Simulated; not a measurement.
Program: an electronic-structure code.

input.yaml

```yaml
crystal:
  lattice:
    - [-4.131, -7.155102, 0.0]
    - [6.1965, -3.577551, 0.0]
    - [0.0, 0.0, 12.3692]
  atoms:
    - { symbol: Tl, position: [0.51272094, 0.30232678, 0.33701873] }
    - { symbol: Tl, position: [0.50211226, 0.62485828, 0.14212393] }
    - { symbol: S, position: [0.71706585, 0.55060746, -0.05766497] }
    - { symbol: Tl, position: [0.46282994, 0.3003214, 0.88507832] }
    - { symbol: Tl, position: [0.5405019, 0.75112071, 0.64555544] }
    - { symbol: S, position: [0.75544361, 0.55663057, 0.44668801] }
    - { symbol: Tl, position: [0.28399281, 0.79403524, 0.33544325] }
    - { symbol: Tl, position: [0.11909551, 0.10730024, 0.15027613] }
    - { symbol: S, position: [0.48961432, 0.0051793, 0.06880444] }
    - { symbol: Tl, position: [0.23451667, 0.88921621, 0.87187877] }
    - { symbol: Tl, position: [0.27783811, 0.21685433, 0.64989835] }
    - { symbol: S, position: [0.61544912, 0.03468127, 0.48411907] }
    - { symbol: Tl, position: [0.05359604, 0.3580493, 0.37853149] }
    - { symbol: Tl, position: [-0.02829478, 0.58831391, 0.16760523] }
    - { symbol: S, position: [0.2552999, 0.52588409, -0.00744248] }
    - { symbol: Tl, position: [0.01952444, 0.38779246, 0.88529152] }
    - { symbol: Tl, position: [-0.00064501, 0.72024422, 0.62588929] }
    - { symbol: S, position: [0.25317575, 0.6137177, 0.5131772] }
    - { symbol: Tl, position: [0.84288109, 0.88103607, 0.33583339] }
    - { symbol: Tl, position: [0.73280834, 0.16501692, 0.17117254] }
    - { symbol: S, position: [-0.02285983, 0.03286641, -0.02436627] }
    - { symbol: Tl, position: [0.70714289, 0.93407096, 0.87063926] }
    - { symbol: Tl, position: [0.69909228, 0.28539711, 0.64433061] }
    - { symbol: S, position: [0.04283962, 0.04516708, 0.51440764] }
basis:
  ecutwfc: 420.0
kpoints:
  mp_grid: { grid: [2, 2, 1] }
hamiltonian:
  xc: pbe
scf:
  occupations: { method: fermi_dirac, width: 0.05 }
  lower_state_search: "off"
  max_iter: 90
md:
  timestep: 2
  n_steps: 25
  ensemble: nve
  temperature: 1920.0
  initial_velocities: maxwell_boltzmann
  seed: 20350
  dt: 0.5
```

Command:

```bash
$ dft run input.yaml --threads 4 --pin off --max-ram 10240MiB --backend cpu --events-out ev --progress --plain --runs-dir out
```

**Question.** What happens when this is run?

**Answer.** The program refused the input.

```
Error: YAML parse error: error: line 48 column 3: unknown field `dt`, expected one of timestep, n_steps, ensemble, temperature, temperature_schedule, friction, pressure, stress_2d, fix_cell, beads, quantum_up_to, nose_hoover, initial_velocities, initial_site_velocities, seed, constraints, density_extrapolation, masses
  --> <input>:48:3
   |
46 |   initial_velocities: maxwell_boltzmann
47 |   seed: 20350
48 |   dt: 0.5
   |   ^ unknown field `dt`, expected one of timestep, n_steps, ensemble, temperature, temperature_schedule, friction, pressure, stress_2d, fix_cell, beads, quantum_up_to, nose_hoover, initial_velocities, initial_site_velocities, seed, constraints, density_extrapolation, masses
49 | checkpoint: { write: ck, compress: false, write_wavefunctions: fals…
```

Cost: the PBE dynamics run behind this (24 atoms in its input) lasted 0.02 s of wall time on 4 threads of AMD EPYC 9R45 (Zen 5). The host was shared, so the time is rough. The program was a development build.
